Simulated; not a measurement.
# MnPt3: tests of the settings

This session on MnPt3 sets out to relax the cell with several choices of k mesh.

Method: DFT PBEsol, scalar-relativistic, plane waves, PAW.

**1. The system as given**

The structure is cubic, space group Pm-3m (No. 221). Conventional cell: a = 3.897 Å, b = 3.897 Å, c = 3.897 Å, α = 90.00°, β = 90.00°, γ = 90.00°. Mn (site symmetry m-3m) is surrounded by 12 Pt at 2.76 Å. Pt (site symmetry 4/mmm) is surrounded by 4 Mn at 2.76 Å and 8 Pt at 2.76 Å.

Coordinates:

```
CELL_PARAMETERS angstrom
3.89700 0.00000 0.00000
0.00000 3.89700 0.00000
0.00000 0.00000 3.89700
ATOMIC_POSITIONS crystal
Mn 0.00000 0.00000 0.00000
Pt 0.00000 0.50000 0.50000
Pt 0.50000 0.00000 0.50000
Pt 0.50000 0.50000 0.00000
```

The structure comes from the Crystallography Open Database; it is used as listed.

**2. The base input**

File input.yaml:

```yaml
crystal:
  lattice:
    - [3.897, 0.0, 0.0]
    - [0.0, 3.897, 0.0]
    - [0.0, 0.0, 3.897]
  atoms:
    - { symbol: Mn, position: [0.0, 0.0, 0.0], spin: 4.1 }
    - { symbol: Pt, position: [0.0, 0.5, 0.5], spin: 0.13 }
    - { symbol: Pt, position: [0.5, 0.0, 0.5], spin: 0.13 }
    - { symbol: Pt, position: [0.5, 0.5, 0.0], spin: 0.13 }
basis:
  ecutwfc: 420
kpoints:
  mp_grid: { grid: [12, 12, 12] }
hamiltonian:
  xc: pbesol
scf:
  occupations: { method: gaussian, width: 0.1 }
output:
  forces: true
  stress: true
  eigenvalues: true
  populations: true
magnetization:
  spin_polarized: true
```


**3. Relaxation, k mesh: 1×1×1**

File input.yaml:

```yaml
crystal:
  lattice:
    - [3.897, 0.0, 0.0]
    - [0.0, 3.897, 0.0]
    - [0.0, 0.0, 3.897]
  atoms:
    - { symbol: Mn, position: [0.0, 0.0, 0.0], spin: 4.11 }
    - { symbol: Pt, position: [0.0, 0.5, 0.5], spin: 0.16 }
    - { symbol: Pt, position: [0.5, 0.0, 0.5], spin: 0.16 }
    - { symbol: Pt, position: [0.5, 0.5, 0.0], spin: 0.16 }
basis:
  ecutwfc: 420
kpoints:
  mp_grid: { grid: [1, 1, 1] }
hamiltonian:
  xc: pbesol
scf:
  occupations: { method: gaussian, width: 0.1 }
output:
  forces: true
  stress: true
  eigenvalues: true
  populations: true
magnetization:
  spin_polarized: true
relax:
  adjacent_minimum: "off"
  f_tol: 0.01
  max_steps: 60
  cell: { stress_tol: 0.05 }
```

Command:

```console
> dft run input.yaml --threads 1 --pin off --max-ram 2560MiB --backend cpu --events-out ev --progress --plain --runs-dir out
```

**4. Relaxation, k mesh: 2×2×2**

input.yaml, as its differences from that of step 3:

```diff
@@ -13,3 +13,3 @@
 kpoints:
-  mp_grid: { grid: [1, 1, 1] }
+  mp_grid: { grid: [2, 2, 2] }
 hamiltonian:
```

**5. Relaxation, k mesh: 4×4×4**

input.yaml, as its differences from that of step 4:

```diff
@@ -13,3 +13,3 @@
 kpoints:
-  mp_grid: { grid: [2, 2, 2] }
+  mp_grid: { grid: [4, 4, 4] }
 hamiltonian:
```

**6. Relaxing with k mesh 6×6×6**

input.yaml, as its differences from that of step 5:

```diff
@@ -13,3 +13,3 @@
 kpoints:
-  mp_grid: { grid: [4, 4, 4] }
+  mp_grid: { grid: [6, 6, 6] }
 hamiltonian:
```

**7. Relaxing with k mesh 12×12×12**

input.yaml, as its differences from that of step 6:

```diff
@@ -13,3 +13,3 @@
 kpoints:
-  mp_grid: { grid: [6, 6, 6] }
+  mp_grid: { grid: [12, 12, 12] }
 hamiltonian:
```

(Steps that only read results are left out.)

**Question.** What does this series show? Wanted: relaxed volume by k mesh.

The runs gave:

| quantity | value |
| --- | --- |
| relaxed volume by k mesh (Å³/atom) | 1×1×1: 21.21; 2×2×2: 14.47; 4×4×4: 14.47; 6×6×6: 14.54; 12×12×12: 14.52 |

What this shows: The relaxed volumes span 46.6 %. From 2×2×2 on the volume holds to 0.5 %, at 0.09 of the time of the best run. These runs have no spin-orbit coupling; with Pt it would split and shift bands.

Wall time of the runs with 4 atoms in the input, where recorded: PBEsol single point, 39 s on one thread of Arm Neoverse V1; PBEsol cell relaxation (5 runs), 24 s to 4.4 min each on one thread of Intel Xeon at 2.5 GHz (Skylake/Cascade Lake). The times give a sense of scale, and aren't a controlled comparison. The hosts were shared, and the program was a development build.
